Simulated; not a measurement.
# Ti4O5: a relaxation, part 2 of 2

Aim: relax the cell and atoms of Ti4O5.

DFT r2SCAN, scalar-relativistic, plane waves, PAW.

**3. Full relaxation**

The input, input.yaml:

```yaml
crystal:
  lattice:
    - [-3.3061679222, 3.3061679222, 2.0752854791]
    - [3.3061679222, -3.3061679222, 2.0752854791]
    - [3.3061679222, 3.3061679222, -2.0752854791]
  atoms:
    - { symbol: Ti, position: [0.60869752, 0.21654752, 0.82524503] }
    - { symbol: Ti, position: [0.21654752, 0.39130248, 0.60785] }
    - { symbol: Ti, position: [0.78345248, 0.60869752, 0.39215] }
    - { symbol: Ti, position: [0.39130248, 0.78345248, 0.17475497] }
    - { symbol: O, position: [0.90887014, 0.31074964, 0.21961978] }
    - { symbol: O, position: [0.31074964, 0.09112985, 0.40187949] }
    - { symbol: O, position: [0.68925036, 0.90887014, 0.59812051] }
    - { symbol: O, position: [0.09112985, 0.68925036, 0.78038022] }
    - { symbol: O, position: [0.5, 0.5, 0.0] }
basis:
  ecutwfc: 500
kpoints:
  mp_grid: { grid: [10, 10, 10] }
hamiltonian:
  xc: r2scan
scf:
  occupations: { method: gaussian, width: 0.1 }
output:
  forces: true
  stress: true
  eigenvalues: true
relax:
  adjacent_minimum: "off"
  f_tol: 0.005
  max_steps: 80
  cell: { stress_tol: 0.05 }
```

Started as:

```
> dft run input.yaml --threads 2 --pin off --max-ram 5120MiB --backend cpu --events-out ev --progress --plain --runs-dir out
```

What it wrote:

```text
Warning: RAYON_NUM_THREADS=2 ignored (pool sized by the plan → 2); use --threads N
Engine: dft, x86_64-unknown-linux-gnu
Pseudopotentials: kind: paw
Pseudopotential: Ti, paw, valence charge 12, recommended cutoff 500 eV (meta_gga), Ti.paw
Pseudopotential: O, paw, valence charge 6, recommended cutoff 500 eV (meta_gga), O.paw
Functional definition: r2SCAN
  parameter k0 = 0.174
  parameter k1 = 0.065
  parameter a1 = 4.9479
  exchange = r2scan_x(k0 = k0, k1 = k1, a1 = a1)
  correlation = r2scan_c
Crystal: 9 atoms, lattice volume = 90.738 Å³
Basis set: ecut = 500 eV, 2295 PW (Γ), exchange–correlation on 160×160×160 points (64 copies of the dense FFT grid, shifted against one another)
Bands: 48, of which v1, the nominal top of the filled ones, is band 39 counted from 1 (38 counted from 0)
Symmetry: 8 space group operations
Space group: I4/m (ITA 87), of the structure as read, at distance tolerance 4.5e-5 Å
k-points: 144 of 1000
Non-local potential: Ti, projectors of the file, l = 0: 3, l = 1: 2, l = 2: 3, l = 3: 1
Non-local potential: O, projectors of the file, l = 0: 2, l = 1: 2, l = 2: 1
PAW form: soft (Blöchl's): semilocal exchange-correlation on the pseudo side does not see the compensation charge
PAW frozen core: Ti, regenerated for the run's functional (the file was generated under x = pbe(κ = 0.804, μ = 0.2195149727645171), c = pbe(β = 0.06672455060314922))
PAW frozen core: O, regenerated for the run's functional (the file was generated under x = pbe(κ = 0.804, μ = 0.2195149727645171), c = pbe(β = 0.06672455060314922))
PAW one-centre angular grid: Ti, 590 points (default); XC on 160 Gauss nodes
PAW one-centre angular grid: O, 302 points (default); XC on 160 Gauss nodes
Initial density: superposition of atomic densities (neutral atoms: chi_scale 0, normalization atom), corrected by the library's trained network
Initial wavefunctions: pseudopotential atomic-orbital guess
Functional: x = r2scan, c = r2scan; τ floored in thin density (d = 2e-4 eV/Å³)
SCF iter   1: F=—  HF=-12873.662345 eV  |F-HF|=—  |Δ(HF+E_count)|=         —  Δρ=1.99e-2  dr2=3.54e-1  dr2_τ=4.74e-1  ethr=1.77e-3  ⟨swp⟩=4.5  Hψ=25839  notcnv=0
preconditioner: auto → LDOS  [metal: Δε(μ)=0.009 eV  Ē_g=11.102 eV  σ=0.100 eV  W_gap=0.05  n_scr=32 (ndim 8)  ℏωp=26.4 eV  f_vac=0.028  D(μ)=3.77/eV (n_scr^D=36)  β→1.0]
SCF iter   2: F=—  HF=-12874.016720 eV  |F-HF|=—  |Δ(HF+E_count)|=   3.54e-1  Δρ=1.04e-2  dr2=6.07e-2  dr2_τ=1.98e-2  ethr=4.53e-4  ⟨swp⟩=3.0  Hψ=14882  notcnv=0  defer=299
SCF iter   3: F=—  HF=-12874.003905 eV  |F-HF|=—  |Δ(HF+E_count)|=   1.28e-2  Δρ=2.29e-3  dr2=4.92e-3  dr2_τ=3.78e-4  ethr=7.78e-5  ⟨swp⟩=3.0  Hψ=13227  notcnv=0  defer=299
SCF iter   4: F=—  HF=-12874.003210 eV  |F-HF|=—  |Δ(HF+E_count)|=   6.94e-4  Δρ=7.49e-4  dr2=3.48e-4  dr2_τ=7.75e-5  ethr=6.31e-6  ⟨swp⟩=2.0  Hψ=9963  notcnv=0  defer=299
SCF iter   5: F=—  HF=-12874.003116 eV  |F-HF|=—  |Δ(HF+E_count)|=   9.46e-5  Δρ=1.72e-4  dr2=2.14e-5  dr2_τ=1.31e-6  ethr=4.46e-7  ⟨swp⟩=2.4  Hψ=12439  notcnv=0  defer=299
SCF iter   6: F=—  HF=-12874.003115 eV  |F-HF|=—  |Δ(HF+E_count)|=   1.01e-6  Δρ=2.53e-5  dr2=5.40e-7  dr2_τ=5.46e-8  ethr=2.75e-8  ⟨swp⟩=2.0  Hψ=10154  notcnv=0  defer=299
SCF iter   7: F=-12874.003115 eV  HF=-12874.003115 eV  |F-HF|=4.39e-8  |Δ(HF+E_count)|=   9.42e-8  Δρ=7.11e-6  dr2=2.91e-8  dr2_τ=2.56e-9  ethr=1.28e-10  ⟨swp⟩=12.8  Hψ=31851  notcnv=0
SCF 1 converged in 7 iterations: F = -12874.003115 eV  dr2 = 2.91e-8
relax step   1: F+E_penalty+E_count = -12874.00311489 eV  Δ(F+E_penalty+E_count) = +0.000e0 eV  max|allowed force component| = 7.125e-2 eV/Å  Δτ_max = 0.0000 Å  P = -1.577 GPa  Ω = 90.738 Å³  (7 SCF iters, dr2 threshold 1.00e-7 eV, accepted)
Crystal: 9 atoms, lattice volume = 90.293 Å³
Initial density: handed on by an earlier stage of this run
Initial wavefunctions: those handed on with the density
iter 1 solved again at ethr=4.23e-7 eV; its pass at ethr=3.10e-3 eV (dr2=3.30e-4 eV) is discarded
SCF iter   1: F=—  HF=-12874.004877 eV  |F-HF|=—  |Δ(HF+E_count)|=         —  Δρ=5.76e-4  dr2=2.59e-4  dr2_τ=3.84e-3  ethr=4.23e-7  ⟨swp⟩=2.0  Hψ=34134  notcnv=0
preconditioner: auto → LDOS  [metal: Δε(μ)=0.001 eV  Ē_g=10.789 eV  σ=0.100 eV  W_gap=0.01  n_scr=32 (ndim 8)  ℏωp=26.5 eV  f_vac=0.027  D(μ)=3.81/eV (n_scr^D=36)  β→1.0]
SCF iter   2: F=—  HF=-12874.006777 eV  |F-HF|=—  |Δ(HF+E_count)|=   1.90e-3  Δρ=2.57e-4  dr2=7.17e-5  dr2_τ=4.64e-6  ethr=3.31e-7  ⟨swp⟩=2.0  Hψ=12609  notcnv=0
SCF iter   3: F=—  HF=-12874.006759 eV  |F-HF|=—  |Δ(HF+E_count)|=   1.76e-5  Δρ=8.46e-5  dr2=6.21e-6  dr2_τ=5.51e-7  ethr=9.20e-8  ⟨swp⟩=2.0  Hψ=11983  notcnv=0
SCF iter   4: F=-12874.006758 eV  HF=-12874.006758 eV  |F-HF|=7.35e-8  |Δ(HF+E_count)|=   1.12e-6  Δρ=1.94e-5  dr2=1.94e-7  dr2_τ=3.42e-8  ethr=1.15e-9  ⟨swp⟩=4.3  Hψ=30998  notcnv=0
SCF 2 converged in 4 iterations: F = -12874.006758 eV  dr2 = 1.94e-7
relax step   2: F+E_penalty+E_count = -12874.00675844 eV  Δ(F+E_penalty+E_count) = -3.644e-3 eV  max|allowed force component| = 3.380e-2 eV/Å  Δτ_max = 0.0031 Å  P = -0.452 GPa  Ω = 90.293 Å³  energy of the carried Pulay correction = +3.624e-4 eV  (4 SCF iters, dr2 threshold 9.00e-7 eV, accepted)
Crystal: 9 atoms, lattice volume = 90.115 Å³
iter 1 solved again at ethr=9.21e-8 eV; its pass at ethr=3.10e-3 eV (dr2=7.19e-5 eV) is discarded
SCF iter   1: F=—  HF=-12874.006936 eV  |F-HF|=—  |Δ(HF+E_count)|=         —  Δρ=3.16e-4  dr2=5.91e-5  dr2_τ=1.12e-3  ethr=9.21e-8  ⟨swp⟩=2.1  Hψ=32985  notcnv=0
preconditioner: auto → LDOS  [metal: Δε(μ)=0.002 eV  Ē_g=10.802 eV  σ=0.100 eV  W_gap=0.01  n_scr=32 (ndim 8)  ℏωp=26.5 eV  f_vac=0.027  D(μ)=3.78/eV (n_scr^D=36)  β→1.0]
SCF iter   2: F=—  HF=-12874.007305 eV  |F-HF|=—  |Δ(HF+E_count)|=   3.70e-4  Δρ=1.16e-4  dr2=1.23e-5  dr2_τ=9.29e-7  ethr=7.57e-8  ⟨swp⟩=2.0  Hψ=12584  notcnv=0
SCF iter   3: F=—  HF=-12874.007303 eV  |F-HF|=—  |Δ(HF+E_count)|=   2.42e-6  Δρ=3.92e-5  dr2=1.36e-6  dr2_τ=1.15e-7  ethr=1.58e-8  ⟨swp⟩=2.0  Hψ=11030  notcnv=0
SCF iter   4: F=-12874.007303 eV  HF=-12874.007303 eV  |F-HF|=2.54e-9  |Δ(HF+E_count)|=   2.34e-7  Δρ=1.03e-5  dr2=5.76e-8  dr2_τ=1.01e-8  ethr=7.51e-10  ⟨swp⟩=6.3  Hψ=27378  notcnv=0
SCF 3 converged in 4 iterations: F = -12874.007303 eV  dr2 = 5.76e-8
relax step   3: F+E_penalty+E_count = -12874.00730255 eV  Δ(F+E_penalty+E_count) = -5.441e-4 eV  max|allowed force component| = 7.043e-3 eV/Å  Δτ_max = 0.0020 Å  P = +0.019 GPa  Ω = 90.115 Å³  energy of the carried Pulay correction = +5.084e-4 eV  (4 SCF iters, dr2 threshold 5.86e-7 eV, accepted)
Crystal: 9 atoms, lattice volume = 90.126 Å³
iter 1 solved again at ethr=8.68e-9 eV; its pass at ethr=3.10e-3 eV (dr2=6.77e-6 eV) is discarded
SCF iter   1: F=—  HF=-12874.007280 eV  |F-HF|=—  |Δ(HF+E_count)|=         —  Δρ=9.12e-5  dr2=6.18e-6  dr2_τ=8.51e-5  ethr=8.68e-9  ⟨swp⟩=2.2  Hψ=29905  notcnv=0
preconditioner: auto → LDOS  [metal: Δε(μ)=0.003 eV  Ē_g=10.801 eV  σ=0.100 eV  W_gap=0.02  n_scr=32 (ndim 8)  ℏωp=26.5 eV  f_vac=0.027  D(μ)=3.78/eV (n_scr^D=36)  β→1.0]
SCF iter   2: F=—  HF=-12874.007305 eV  |F-HF|=—  |Δ(HF+E_count)|=   2.51e-5  Δρ=4.34e-5  dr2=2.38e-6  dr2_τ=1.43e-7  ethr=7.93e-9  ⟨swp⟩=2.0  Hψ=11998  notcnv=0
SCF iter   3: F=—  HF=-12874.007304 eV  |F-HF|=—  |Δ(HF+E_count)|=   7.97e-7  Δρ=1.14e-5  dr2=7.53e-8  dr2_τ=9.89e-9  ethr=3.05e-9  ⟨swp⟩=2.0  Hψ=11981  notcnv=0
SCF iter   4: F=-12874.007304 eV  HF=-12874.007304 eV  |F-HF|=1.68e-9  |Δ(HF+E_count)|=   7.37e-9  Δρ=2.34e-6  dr2=1.63e-9  dr2_τ=3.82e-10  ethr=3.98e-12  ⟨swp⟩=3.5  Hψ=27986  notcnv=0
SCF 4 converged in 4 iterations: F = -12874.007304 eV  dr2 = 1.63e-9
relax step   4: F+E_penalty+E_count = -12874.00730426 eV  Δ(F+E_penalty+E_count) = -1.713e-6 eV  max|allowed force component| = 1.129e-3 eV/Å  Δτ_max = 0.0005 Å  P = +0.002 GPa  Ω = 90.126 Å³  energy of the carried Pulay correction = +4.992e-4 eV  (4 SCF iters, dr2 threshold 3.10e-9 eV, accepted)
Initial wavefunctions: pseudopotential atomic-orbital guess (no wavefunctions were taken with the density)
iter 1 solved again at ethr=2.13e-8 eV; its pass at ethr=3.10e-3 eV (dr2=1.66e-5 eV) is discarded
SCF iter   1: F=—  HF=-12874.006789 eV  |F-HF|=—  |Δ(HF+E_count)|=         —  Δρ=2.47e-5  dr2=5.41e-8  dr2_τ=3.56e-7  ethr=2.13e-8  ⟨swp⟩=5.5  Hψ=47775  notcnv=0
SCF iter   2: F=—  HF=-12874.006790 eV  |F-HF|=—  |Δ(HF+E_count)|=   3.85e-7  Δρ=3.00e-6  dr2=4.25e-9  dr2_τ=5.05e-10  ethr=6.94e-11  ⟨swp⟩=2.7  Hψ=13002  notcnv=0
SCF iter   3: F=—  HF=-12874.006790 eV  |F-HF|=—  |Δ(HF+E_count)|=   1.23e-9  Δρ=1.63e-6  dr2=1.41e-9  dr2_τ=2.11e-10  ethr=5.44e-12  ⟨swp⟩=2.0  Hψ=12649  notcnv=0
SCF iter   4: F=—  HF=-12874.006790 eV  |F-HF|=—  |Δ(HF+E_count)|=  4.62e-10  Δρ=5.68e-7  dr2=1.55e-10  dr2_τ=1.07e-11  ethr=1.80e-12  ⟨swp⟩=2.0  Hψ=9776  notcnv=0
SCF iter   5: F=-12874.006790 eV  HF=-12874.006790 eV  |F-HF|=9.09e-12  |Δ(HF+E_count)|=  5.46e-11  Δρ=1.43e-7  dr2=1.07e-11  dr2_τ=6.73e-13  ethr=1.00e-12  ⟨swp⟩=7.7  Hψ=24589  notcnv=0
SCF 5 converged in 5 iterations: F = -12874.006790 eV  dr2 = 1.07e-11
relax step   5: F+E_penalty+E_count = -12874.00678978 eV  Δ(F+E_penalty+E_count) = +5.145e-4 eV  max|allowed force component| = 1.139e-3 eV/Å  Δτ_max = 0.0000 Å  P = +0.003 GPa  Ω = 90.126 Å³  stress off target by 3.95e-3 GPa  SCF on the basis re-selected at this cell (its energy is not comparable with the rows above)  (5 SCF iters)
basis re-selected at this cell: Δ(F+E_penalty+E_count) = +5.145e-4 eV, ΔP = +0.001 GPa vs the last step (what re-selecting the basis moved, of the pressure what is left beyond the Pulay correction that the steps carried, after the strain that the cell walked since its last selection, with what the two solves' SCF thresholds leave and, on support functions, any second-order correction that the steps lacked; it is no measure of the basis error at this ecutwfc). This SCF's stress stands 3.95e-3 GPa from its target on what of the cell is left free (relax.cell.stress_tol is 5.00e-2 GPa) and its largest allowed force component is 1.14e-3 eV/Å (relax.f_tol is 5.00e-3 eV/Å): within both
SCF converged after 5 iterations
Free energy (F): -12874.006790 eV
Harris-Foulkes:  -12874.006790 eV  (|F-HF|=9.09e-12)
Internal energy: -12873.987871 eV  (E = F + TS)
E sigma→0 (E₀):  -12873.997331 eV
Entropy (-TS):   -0.018918 eV (-2.102 meV/atom)
Fermi energy:    15.543122 eV
--- Per-component energies (eV) ---
  E_band       = -584.585561
  E_kinetic    = 1989.947530
  E_local      = -4563.604146  (includes V_loc(G=0)·N_el)
  E_nonlocal   = 267.017416
  E_hartree    = 1814.126811
  E_xc         = -746.012024
  E_vxc        = -1068.787746  (∫ρ·V_xc dr)
  E_paw        = -5028.870031  (= ΣΔE_a)
  E_vpaw       = -907.375942  (= ΣTr[D̂ρ^β])
  E_aug_tail   = 0.005385  (compensation charges beyond the density's cutoff)
  E_vtau       = 69.958491  (kinetic-family band-sum trace: ∫τ·v_τ [+ j·A + Jᵃ·Aᵃ] dr)
  E_ewald      = -6605.425280
  E_core_change = -1.173533  (= ΣΔE_core)
  E_smearing   = -0.018918  (= −TS)
  E_closure    = 0.000000  (closes the sum)
  Σ components = -12874.006790   (vs F -12874.006790, Δ=0.00e0)
--- Forces (eV/Å), atoms counted from 1 ---
  atom   1  Ti    -0.00111272     0.00113879     0.00000000
  atom   2  Ti    -0.00113879    -0.00111272    -0.00000000
  atom   3  Ti     0.00113879     0.00111272     0.00000000
  atom   4  Ti     0.00111272    -0.00113879     0.00000000
  atom   5  O     -0.00054474    -0.00073600     0.00000000
  atom   6  O      0.00073600    -0.00054474     0.00000000
  atom   7  O     -0.00073600     0.00054474     0.00000000
  atom   8  O      0.00054474     0.00073600     0.00000000
  atom   9  O      0.00000000     0.00000000    -0.00000000
  max |Σ_I F_I| component: 8.67e-19 eV/Å
--- Stress (GPa, compression-positive) ---
        0.003949      -0.000000       0.000000
        0.000000       0.003949       0.000000
        0.000000       0.000000       0.002050
  P = ⅓ Tr σ = 0.0033 GPa (0.033 kbar)
--- Band table (eV; the first three rows and the last of 144) ---
  k-point 0: bands = ["-45.2007", "-45.0846", "-45.0704", "-45.0704", "-20.7627", "-20.6238", "-20.5931", "-20.5931", "-20.5140", "-20.5140", "-20.3560", "-20.3329", "-20.2689", "-20.2047", "-20.1390", "-20.1390", "-7.6882", "-6.6635", "-6.6635", "-6.4549", "-6.2825", "7.1338", "7.2056", "7.2056", "7.4702", "7.5674", "8.1019", "8.1019", "8.3147", "8.6172", "8.6172", "8.6810", "9.1423", "10.2150", "10.2964", "10.2964", "14.2852", "14.2852", "14.8061", "15.3478", "15.7670", "16.0900", "16.0900", "16.1057", "16.1057", "16.4860", "16.8663", "17.4966"]
  k-point 1: bands = ["-45.1983", "-45.0902", "-45.0703", "-45.0674", "-20.7640", "-20.6196", "-20.6017", "-20.5802", "-20.5197", "-20.5144", "-20.3482", "-20.3336", "-20.2666", "-20.2064", "-20.1510", "-20.1368", "-7.6524", "-6.6887", "-6.6660", "-6.4689", "-6.2776", "6.9930", "7.1418", "7.3636", "7.4714", "7.6286", "8.0972", "8.1395", "8.4185", "8.4825", "8.6415", "8.8514", "9.1087", "10.1265", "10.1771", "10.2705", "14.1284", "14.2617", "14.8361", "15.3793", "15.7561", "16.0248", "16.0997", "16.1065", "16.2789", "16.5638", "16.9471", "17.4816"]
  k-point 2: bands = ["-45.1912", "-45.1019", "-45.0700", "-45.0631", "-20.7652", "-20.6269", "-20.5985", "-20.5531", "-20.5327", "-20.5155", "-20.3350", "-20.3287", "-20.2633", "-20.2116", "-20.1833", "-20.1309", "-7.5510", "-6.7474", "-6.6741", "-6.5104", "-6.2733", "6.8898", "7.0727", "7.4750", "7.5013", "7.7189", "8.1304", "8.2059", "8.3569", "8.6518", "8.7111", "9.0378", "9.0760", "9.7046", "10.0726", "10.2049", "13.7590", "14.2042", "14.8850", "15.4823", "15.8221", "15.8979", "16.0920", "16.1769", "16.5521", "16.7054", "17.1541", "17.4128"]
  k-point 143: bands = ["-45.1340", "-45.1340", "-45.0855", "-45.0733", "-20.7850", "-20.6515", "-20.6172", "-20.5121", "-20.5121", "-20.3951", "-20.3588", "-20.3588", "-20.2704", "-20.2704", "-20.2364", "-20.0840", "-6.8880", "-6.8133", "-6.8133", "-6.7975", "-6.4400", "6.9808", "6.9808", "7.1255", "7.1476", "7.4404", "8.6793", "8.9052", "8.9052", "8.9113", "8.9113", "9.2323", "9.4374", "9.4862", "9.4862", "9.7069", "12.9330", "13.3484", "14.0964", "14.9177", "14.9177", "16.7805", "16.8267", "16.8267", "17.1141", "17.2778", "17.2778", "17.2843"]
--- Relaxed structure (4 steps of the walk, 4 accepted, 1 SCFs on fresh bases) ---
  F+E_penalty+E_count = -12874.00678978 eV   max|allowed force component| = 1.139e-3 eV/Å   (the final SCF, on the basis selected at the relaxed cell)
  cell:  # Å, volume = 90.1259 Å³
    - [-3.2980536059628647, 3.2980536059628647, 2.0714490882986]
    - [3.2980536059628647, -3.2980536059628647, 2.0714490882986]
    - [3.2980536059628647, 3.2980536059628647, -2.0714490882986]
  atoms:
    - { symbol: Ti, position: [0.6082750499531345, 0.21646679939608424, 0.8247418493492188] }
    - { symbol: Ti, position: [0.21646679939608424, 0.39172495004686536, 0.6081917494429496] }
    - { symbol: Ti, position: [0.7835332006039157, 0.6082750499531346, 0.3918082505570503] }
    - { symbol: Ti, position: [0.3917249500468654, 0.7835332006039157, 0.17525815065078115] }
    - { symbol: O, position: [0.9083389377453801, 0.31015598019619744, 0.21849491794157783] }
    - { symbol: O, position: [0.3101559801961975, 0.09166106225461969, 0.4018170424508172] }
    - { symbol: O, position: [0.6898440198038023, 0.9083389377453801, 0.5981829575491827] }
    - { symbol: O, position: [0.09166106225461963, 0.6898440198038024, 0.7815050820584221] }
    - { symbol: O, position: [0.4999999999999999, 0.4999999999999999, 1.4802539540807577e-20] }
```

Wall time 7.4 min (2 threads of Intel Xeon at 2.50GHz (Skylake/Cascade Lake), shared host); peak memory 1.1 GiB.

Step by step:

```csv
step,E - E(step 1) (eV/cell),largest force component (eV/Å),pressure (GPa),volume (Å³)
1,0.0000,0.0713,-1.58,90.74
2,-0.0036,0.0338,-0.45,90.29
3,-0.0042,0.0070,0.02,90.11
4,-0.0042,0.0011,0.00,90.13
5,-0.0037,0.0011,0.00,90.13
```

Step 1 is the start. Step 5 repeats the geometry before it on a plane-wave basis chosen anew for that cell, so its energy need not be comparable with the rows above.

Lengths and angles in the start's conventional setting:

|  | before | after | change |
| --- | --- | --- | --- |
| a (Å) | 6.612 | 6.596 | -0.2 % |
| b (Å) | 6.612 | 6.596 | -0.2 % |
| c (Å) | 4.151 | 4.143 | -0.2 % |
| volume (Å³/atom) | 10.08 | 10.01 | -0.7 % |
| shortest distance (Å) | 2.007 | 2.002 | -0.3 % |
| space group (0.01 Å) | I4/m | I4/m | same |

The run keeps the 8 symmetry operations of the start, so it could not have lowered the symmetry.

**4. Summary of results**

The summary covers parts 1 to 2. Changes of volume or cell count from the first structure of part 1.

| quantity | value |
| --- | --- |
| relaxed cell (conventional) | a = 6.596 Å, b = 6.596 Å, c = 4.143 Å, α = 90.00°, β = 90.00°, γ = 90.00° |
| space group (0.01 Å) | I4/m (No. 87) |
| volume | 10.01 Å³/atom |
| formation energy (elements from runs with the same settings, not shown) | -2.96 eV/atom |
| gap on the mesh | none (metal) |

The relaxed volume is 0.7 % smaller than at the start. A spin-polarised run here lost its starting moments, which speaks against magnetism, though one start doesn't rule it out.
